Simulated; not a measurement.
# C₂H₉GeNSi: one molecule under many settings, part 2 of 2

Gaussian basis; the settings change from run to run. The steps go on from the part before.

### 7 r2SCAN/aug-cc-pVDZ

This run has charge -1, multiplicity 2, a grid of angular degree 23.

Input file in.yaml:

```yaml
crystal:
  periodic: [false, false, false]
  atoms:
    - {symbol: C, position_ang: [-2.073563, -0.670006, 0.381174]}
    - {symbol: C, position_ang: [-1.202828, 0.110907, -0.260062]}
    - {symbol: N, position_ang: [0.179429, 0.128028, -0.098596]}
    - {symbol: Si, position_ang: [0.928760, -0.947270, 1.041521]}
    - {symbol: Ge, position_ang: [1.116784, 1.333164, -1.152041]}
    - {symbol: H, position_ang: [-3.129712, -0.586916, 0.166415]}
    - {symbol: H, position_ang: [-1.774704, -1.401413, 1.124178]}
    - {symbol: H, position_ang: [-1.589077, 0.819134, -0.992297]}
    - {symbol: H, position_ang: [0.432160, -0.701500, 2.421983]}
    - {symbol: H, position_ang: [2.387336, -0.686006, 0.978159]}
    - {symbol: H, position_ang: [0.656866, -2.369628, 0.701220]}
    - {symbol: H, position_ang: [2.600353, 1.188466, -0.803664]}
    - {symbol: H, position_ang: [0.602988, 2.751261, -0.847557]}
    - {symbol: H, position_ang: [0.852309, 1.002481, -2.631433]}
basis:
  gaussian: {orbitals: aug-cc-pVDZ, final_grid: {core_spheres: 8, valence_spheres: 7, degree: 23}}
total_charge: -1
magnetization: {spin_polarized: true, initial_magnetization: 1}
hamiltonian: {xc: {name: r2SCAN}}
output: {forces: true}
```

Command:

```bash
$ dft run in.yaml --threads 4 --pin off --events-out ev --progress --plain --max-ram 11315MiB
```

Standard output, cut to the lines that bear on the results:

```text
Functional definition: r2SCAN
  name "r2SCAN"
  cite "Furness, Kaplan, Ning, Perdew & Sun, J. Phys. Chem. Lett. 11, 8208 (2020) doi:10.1021/acs.jpclett.0c02405"
  cite "Furness, Kaplan, Ning, Perdew & Sun, J. Phys. Chem. Lett. 11, 9248 (2020) doi:10.1021/acs.jpclett.0c03077"
  parent r2scan
[...]
2052 factors; their error is unknown
[...]
mean field -68101.85534426 eV, -2502.6970228061 hartree, gradient 6.9e-7 eV, S^2 0.750257; 10 other end points of the search recorded, 0 dependent functions left out
[...]
reference -68101.85539884 eV, -2502.6970248119 hartree; 38, 37 occupied and 175, 176 virtual orbitals, 2052 factors
Total energy: -68101.85539884 eV, -2502.6970248119 hartree
Atom 0 at    -2.073563    -0.670006     0.381174 Å, force    -0.560411    -0.470017     0.381493 eV/Å
Atom 1 at    -1.202828     0.110907    -0.260062 Å, force     0.643809     0.381320    -0.284876 eV/Å
[...]
Atom 4 at     1.116784     1.333164    -1.152041 Å, force     0.453283     0.545364    -0.470165 eV/Å
Atom 5 at    -3.129712    -0.586916     0.166415 Å, force    -0.280260     0.024362    -0.059341 eV/Å
Atom 6 at    -1.774704    -1.401413     1.124178 Å, force     0.069035    -0.183714     0.186047 eV/Å
Atom 7 at    -1.589077     0.819134    -0.992297 Å, force    -0.059424     0.202176    -0.203516 eV/Å
Atom 8 at     0.432160    -0.701500     2.421983 Å, force    -0.104052     0.016458     0.284346 eV/Å
Atom 9 at     2.387336    -0.686006     0.978159 Å, force     0.154276     0.012553     0.008035 eV/Å
Atom 10 at     0.656866    -2.369628     0.701220 Å, force    -0.061126    -0.295204    -0.035280 eV/Å
Atom 11 at     2.600353     1.188466    -0.803664 Å, force     0.053082    -0.001417     0.008824 eV/Å
Atom 12 at     0.602988     2.751261    -0.847557 Å, force    -0.043187     0.153588     0.026415 eV/Å
Atom 13 at     0.852309     1.002481    -2.631433 Å, force    -0.018248    -0.028718    -0.157957 eV/Å
Dipole moment:    -1.408587    -0.349148     0.155517 e Å
```

Wall time 59 s (4 threads of Arm Neoverse V2, shared host); peak memory 0.98 GiB.

Largest force 0.851 eV/Å, ⟨S²⟩ 0.750.

### 8 revPBE/def2-TZVPD

Set apart from the defaults: a point charge of -1.00 e beside it, high accuracy.

in.yaml, as its differences from that of step 7:

```diff
@@ -18,6 +18,4 @@
 basis:
-  gaussian: {orbitals: aug-cc-pVDZ, final_grid: {core_spheres: 8, valence_spheres: 7, degree: 23}}
-total_charge: -1
-magnetization: {spin_polarized: true, initial_magnetization: 1}
-hamiltonian: {xc: {name: r2SCAN}}
-output: {forces: true}
+  gaussian: {orbitals: def2-TZVPD, point_charges: [{charge: -1.00, position_ang: [6.148, 0.931, -0.490]}]}
+hamiltonian: {xc: {name: revPBE}}
+accuracy: high
```

Launched as before.

Standard output:

```text
Functional definition: revPBE
  name "revPBE"
  cite "Zhang & Yang, Phys. Rev. Lett. 80, 890 (1998) doi:10.1103/PhysRevLett.80.890"
  cite "Perdew, Burke & Ernzerhof, Phys. Rev. Lett. 77, 3865 (1996) doi:10.1103/PhysRevLett.77.3865"
  parameter kappa = 1.245
  parameter beta = 0.06672455060314922
  exchange = pbe_x(kappa = kappa, mu = beta*pi^2/3)
  correlation = pbe_c(beta = beta)
4924 factors; integrals over basis functions are off by at most 4.7e-9 eV
mean field evaluation 1: about -68087.6020 eV, gradient 7.9e1 eV
mean field evaluation 2: about -68012.3759 eV, gradient 1.7e2 eV
mean field evaluation 4: about -68099.4006 eV, gradient 2.5e1 eV
mean field evaluation 8: about -68100.8695 eV, gradient 5.5e-1 eV
mean field evaluation 16: about -68100.8609 eV, gradient 2.2e-4 eV
mean field -68100.86089691 eV, -2502.6604775398 hartree, gradient 5.1e-8 eV, S^2 0.000000; 0 other end points of the search recorded, 0 dependent functions left out
reference -68100.86090402 eV, -2502.6604778013 hartree; 37, 37 occupied and 252, 252 virtual orbitals, 4924 factors
Total energy: -68100.86090402 eV, -2502.6604778013 hartree
```

It took 26 s on 4 threads of Arm Neoverse V2, shared host; peak memory 2.5 GiB.

### 9 PBEsol/def2-TZVP

Options: unrestricted orbitals, atoms shaken by 0.08 Å, the search for lower states set to full.

Input file in.yaml:

```yaml
crystal:
  periodic: [false, false, false]
  atoms:
    - {symbol: C, position_ang: [-1.942115, -0.887322, 0.227085]}
    - {symbol: C, position_ang: [-1.219277, 0.208465, -0.304732]}
    - {symbol: N, position_ang: [0.104384, 0.217862, -0.118056]}
    - {symbol: Si, position_ang: [0.953737, -0.929205, 0.873535]}
    - {symbol: Ge, position_ang: [1.164699, 1.388083, -1.120932]}
    - {symbol: H, position_ang: [-3.100372, -0.665295, 0.146311]}
    - {symbol: H, position_ang: [-1.710254, -1.513352, 1.010973]}
    - {symbol: H, position_ang: [-1.480441, 0.862580, -1.016110]}
    - {symbol: H, position_ang: [0.387322, -0.801361, 2.369812]}
    - {symbol: H, position_ang: [2.313079, -0.630475, 0.901361]}
    - {symbol: H, position_ang: [0.716412, -2.371351, 0.557798]}
    - {symbol: H, position_ang: [2.597613, 1.202455, -0.780339]}
    - {symbol: H, position_ang: [0.654537, 2.705889, -0.953622]}
    - {symbol: H, position_ang: [0.843350, 1.045591, -2.548988]}
basis:
  gaussian: {orbitals: def2-TZVP}
magnetization: {spin_polarized: true, initial_magnetization: 0}
hamiltonian: {xc: {name: PBEsol}}
scf: {lower_state_search: full}
```

The command is unchanged.

Standard output:

```text
Functional definition: PBEsol
  name "PBEsol"
  cite "Perdew et al., Phys. Rev. Lett. 100, 136406 (2008) doi:10.1103/PhysRevLett.100.136406"
  cite "Perdew, Burke & Ernzerhof, Phys. Rev. Lett. 77, 3865 (1996) doi:10.1103/PhysRevLett.77.3865"
  parent pbesol
  exchange = pbesol_x
  correlation = pbesol_c
1521 factors; their error is unknown
mean field evaluation 1: about -68004.3982 eV, gradient 5.6e1 eV
mean field evaluation 2: about -67940.1163 eV, gradient 1.2e2 eV
mean field evaluation 4: about -68016.9248 eV, gradient 1.4e1 eV
mean field evaluation 8: about -68017.8102 eV, gradient 1.4e-1 eV
mean field evaluation 16: about -68017.7767 eV, gradient 4.1e-3 eV
mean field -68017.77667878 eV, -2499.6071888402 hartree, gradient 3.4e-5 eV, S^2 0.000000; 0 other end points of the search recorded, 0 dependent functions left out
reference -68017.77672850 eV, -2499.6071906675 hartree; 37, 37 occupied and 195, 195 virtual orbitals, 1521 factors
Total energy: -68017.77672850 eV, -2499.6071906675 hartree
```

Wall time 5.5 s (4 threads of Arm Neoverse V2, shared host); peak memory 0.4 GiB.

⟨S²⟩ 0.000.

### 10 RPBE/6-31G

This run has unrestricted orbitals, a grid of angular degree 47, D4 dispersion, relativity set to scalar.

Input file in.yaml:

```yaml
crystal:
  periodic: [false, false, false]
  atoms:
    - {symbol: C, position_ang: [-2.073563, -0.670006, 0.381174]}
    - {symbol: C, position_ang: [-1.202828, 0.110907, -0.260062]}
    - {symbol: N, position_ang: [0.179429, 0.128028, -0.098596]}
    - {symbol: Si, position_ang: [0.928760, -0.947270, 1.041521]}
    - {symbol: Ge, position_ang: [1.116784, 1.333164, -1.152041]}
    - {symbol: H, position_ang: [-3.129712, -0.586916, 0.166415]}
    - {symbol: H, position_ang: [-1.774704, -1.401413, 1.124178]}
    - {symbol: H, position_ang: [-1.589077, 0.819134, -0.992297]}
    - {symbol: H, position_ang: [0.432160, -0.701500, 2.421983]}
    - {symbol: H, position_ang: [2.387336, -0.686006, 0.978159]}
    - {symbol: H, position_ang: [0.656866, -2.369628, 0.701220]}
    - {symbol: H, position_ang: [2.600353, 1.188466, -0.803664]}
    - {symbol: H, position_ang: [0.602988, 2.751261, -0.847557]}
    - {symbol: H, position_ang: [0.852309, 1.002481, -2.631433]}
basis:
  gaussian: {orbitals: 6-31G, final_grid: {core_spheres: 20, valence_spheres: 16, degree: 47}}
magnetization: {spin_polarized: true, initial_magnetization: 0}
hamiltonian: {xc: {name: RPBE}, dispersion: d4, pseudopotentials: {relativity: scalar}}
output: {forces: true}
```

Launched as before.

Standard output, cut to the lines that bear on the results:

```text
Functional definition: RPBE
  name "RPBE"
  cite "Hammer, Hansen & Nørskov, Phys. Rev. B 59, 7413 (1999) doi:10.1103/PhysRevB.59.7413"
  cite "Perdew, Burke & Ernzerhof, Phys. Rev. Lett. 77, 3865 (1996) doi:10.1103/PhysRevLett.77.3865"
[...]
1071 factors; integrals over basis functions are off by at most 3.9e-4 eV
[...]
mean field -68579.02244160 eV, -2520.2325901977 hartree, gradient 1.9e-5 eV, S^2 0.000000; 0 other end points of the search recorded, 0 dependent functions left out
[...]
reference -68579.02248567 eV, -2520.2325918174 hartree; 37, 37 occupied and 50, 50 virtual orbitals, 1071 factors
Total energy: -68580.25720751 eV, -2520.2779670079 hartree
Relativity: scalar
Atom 0 at    -2.073563    -0.670006     0.381174 Å, force    -0.652156    -0.586894     0.482814 eV/Å
Atom 1 at    -1.202828     0.110907    -0.260062 Å, force    -0.066951     0.582310    -0.570439 eV/Å
[...]
Atom 4 at     1.116784     1.333164    -1.152041 Å, force     0.097350     0.016459    -0.003072 eV/Å
Atom 5 at    -3.129712    -0.586916     0.166415 Å, force    -0.353558    -0.026575    -0.019559 eV/Å
Atom 6 at    -1.774704    -1.401413     1.124178 Å, force     0.009096    -0.233430     0.225671 eV/Å
Atom 7 at    -1.589077     0.819134    -0.992297 Å, force    -0.070723     0.226487    -0.226534 eV/Å
Atom 8 at     0.432160    -0.701500     2.421983 Å, force    -0.171710     0.053283     0.480871 eV/Å
Atom 9 at     2.387336    -0.686006     0.978159 Å, force     0.467927     0.066449    -0.003612 eV/Å
Atom 10 at     0.656866    -2.369628     0.701220 Å, force    -0.096548    -0.497737    -0.085126 eV/Å
Atom 11 at     2.600353     1.188466    -0.803664 Å, force     0.150964    -0.029615     0.049903 eV/Å
Atom 12 at     0.602988     2.751261    -0.847557 Å, force    -0.057047     0.193818     0.001979 eV/Å
Atom 13 at     0.852309     1.002481    -2.631433 Å, force    -0.027267    -0.004012    -0.201225 eV/Å
Dipole moment:     0.176973     0.147544    -0.120050 e Å
```

Wall time 3.8 s (4 threads of Arm Neoverse V2, shared host).

Largest force 1.346 eV/Å, dipole 1.25 D, ⟨S²⟩ 0.000.

### 11 All runs side by side

```tsv
level	charge	multiplicity	geometry	functions	energy (eV)	time
wB97X-V/aug-cc-pVTZ	0	1	shaken	454	-68100.853	36 s
PBE/cc-pVTZ-DK	0	1	relaxed	293	-68702.498	4.8 s
revPBE0/def2-TZVP	1	2	shaken	232	-68089.715	10 s
RPBE/aug-pcseg-2	0	1	relaxed	454	-68105.972	11 s
revPBE/def2-TZVPP	0	1	relaxed	309	-68101.755	33 s
r2SCAN/aug-cc-pVDZ	-1	2	relaxed	213	-68101.855	59 s
revPBE/def2-TZVPD	0	1	relaxed, point charge	289	-68100.861	26 s
PBEsol/def2-TZVP	0	1	shaken	232	-68017.777	5.5 s
RPBE/6-31G	0	1	relaxed	87	-68580.257	3.8 s
```

### 12 What came out

This closing draws on all 2 parts.

```
                                         quantity                     value
                                             runs                         9
                                         quickest         RPBE/6-31G, 3.8 s
                                          slowest  r2SCAN/aug-cc-pVDZ, 59 s
spread of total energies, same state and geometry                  600.7 eV
                  dipole, same state and geometry            1.17 to 1.25 D
```

In words: Run time spans a factor of 15, from RPBE/6-31G to r2SCAN/aug-cc-pVDZ. The jobs differ in tasks and options as well as level. The totals spread over 601 eV; they can't be compared across methods or bases. Some of these runs are scalar-relativistic and others not, which shifts the totals of all-electron atoms past neon by several eV an atom and more; core potentials, where a basis has them, take the core out of the total altogether. At the PBE0-D4/def2-TZVP geometry and in the same state, the sound runs without point charges leave forces up to 1.35 eV/Å (RPBE/6-31G). At that geometry and state the dipole changes by 6 % between the lowest and highest value.
